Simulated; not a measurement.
# HgTe: one candidate structure, part 3 of 3

Aim: relax HgTe from this start, structure listed in a database for this formula (P3_121, No. 152), and see where it ends.

DFT r2SCAN, scalar-relativistic, plane waves, PAW. The steps go on from the part before.

**4. Changing settings: symmetry.detect false, occupations.method fermi_dirac, occupations.width 0.1**

Input file input.yaml:

```yaml
crystal:
  lattice:
    - [4.6760943945, 0.0, 0.0]
    - [-2.3380471973, 4.0496165361, 0.0]
    - [0.0, 0.0, 10.3836054309]
  atoms:
    - { symbol: Hg, position: [0.3088729406, 0.3088729406, 0.0] }
    - { symbol: Hg, position: [0.0, 0.6911270594, 0.6666666667] }
    - { symbol: Hg, position: [0.6911270594, 0.0, 0.3333333333] }
    - { symbol: Te, position: [0.4888566925, 0.4888566925, 0.5] }
    - { symbol: Te, position: [0.0, 0.5111433075, 0.1666666667] }
    - { symbol: Te, position: [0.5111433075, 0.0, 0.8333333333] }
  symmetry: { detect: false }
basis:
  ecutwfc: 500
kpoints:
  mp_grid: { grid: [6, 6, 4] }
hamiltonian:
  xc: r2scan
scf:
  occupations: { method: fermi_dirac, width: 0.1 }
output:
  forces: true
  eigenvalues: true
  stress: true
```

The run is started by

```console
$ dft run input.yaml --threads 1 --pin off --max-ram 3072MiB --backend cpu --events-out ev --progress --plain --runs-dir out
```

Output (excerpt; [...] marks lines left out):

```text
Warning: RAYON_NUM_THREADS=1 ignored (pool sized by the plan → 1); use --threads N
[...]
Pseudopotentials: kind: paw
Pseudopotential: Hg, paw, valence charge 20, recommended cutoff 500 eV (meta_gga), Hg.paw
Pseudopotential: Te, paw, valence charge 16, recommended cutoff 500 eV (meta_gga), Te.paw
Functional definition: r2SCAN
[...]
Crystal: 6 atoms, lattice volume = 196.628 Å³
[...]
  atom   3  Hg     0.00065665     0.00000033     0.00000443
  atom   4  Te     0.00096204     0.00166667    -0.00000182
  atom   5  Te     0.00096188    -0.00166650     0.00000282
  atom   6  Te    -0.00192371    -0.00000006    -0.00000096
[...]
--- Stress (GPa, compression-positive) ---
       -0.008118       0.000002       0.000000
        0.000002      -0.008107      -0.000001
        0.000000      -0.000001       0.003089
  P = ⅓ Tr σ = -0.0044 GPa (-0.044 kbar)
--- Band table (eV; the first three rows and the last of 76) ---
[...]
```

Run time: 1.7 min. Hardware: 1 thread of Intel Xeon Platinum 8488C (Sapphire Rapids), shared host; peak memory 1.3 GiB.

| run | ending | energy change | pressure (GPa) | gap (eV) | force (eV/Å) | cycles | time |
| --- | --- | --- | --- | --- | --- | --- | --- |
| step 3 | converged | 0 | 0.0 | 0.96 | 0.00 | - | 5.2 min |
| variant | converged | 0.0 meV/atom (σ→0) | 0.0 | 0.96 | 0.00 | 7 | 1.7 min |

Changing the use of symmetry and smearing leaves the energy as it was (0.0 meV/atom).

**5. Results**

What follows sums up all 3 parts. Changes of volume or cell count from the first structure of part 1.

Formation energies count from the elements, computed with the same settings in runs not shown here.

| quantity | value |
| --- | --- |
| cell | a = 4.676 Å, b = 4.676 Å, c = 10.384 Å, α = 90.00°, β = 90.00°, γ = 120.00° |
| space group | P3_121 (No. 152) |
| volume | 32.77 Å³/atom |
| gap on the mesh | 0.96 eV |
| formation energy from the elements | -0.167 eV/atom |

What this shows: The space group stayed P3_121, and from the first guess the volume went from 32.61 to 32.77 Å³/atom. With -0.17 eV/atom it lies under the elements, which doesn't yet make it stable against other compounds of them. Spin-orbit coupling is left out, which matters for the bands of Hg, Te.

The gaps are Kohn-Sham values of a semilocal functional, not quasiparticle or optical gaps. Such gaps usually fall short of the measured ones; spin-orbit coupling, left out here, narrows gaps with Hg, Te, so the two errors partly cancel.
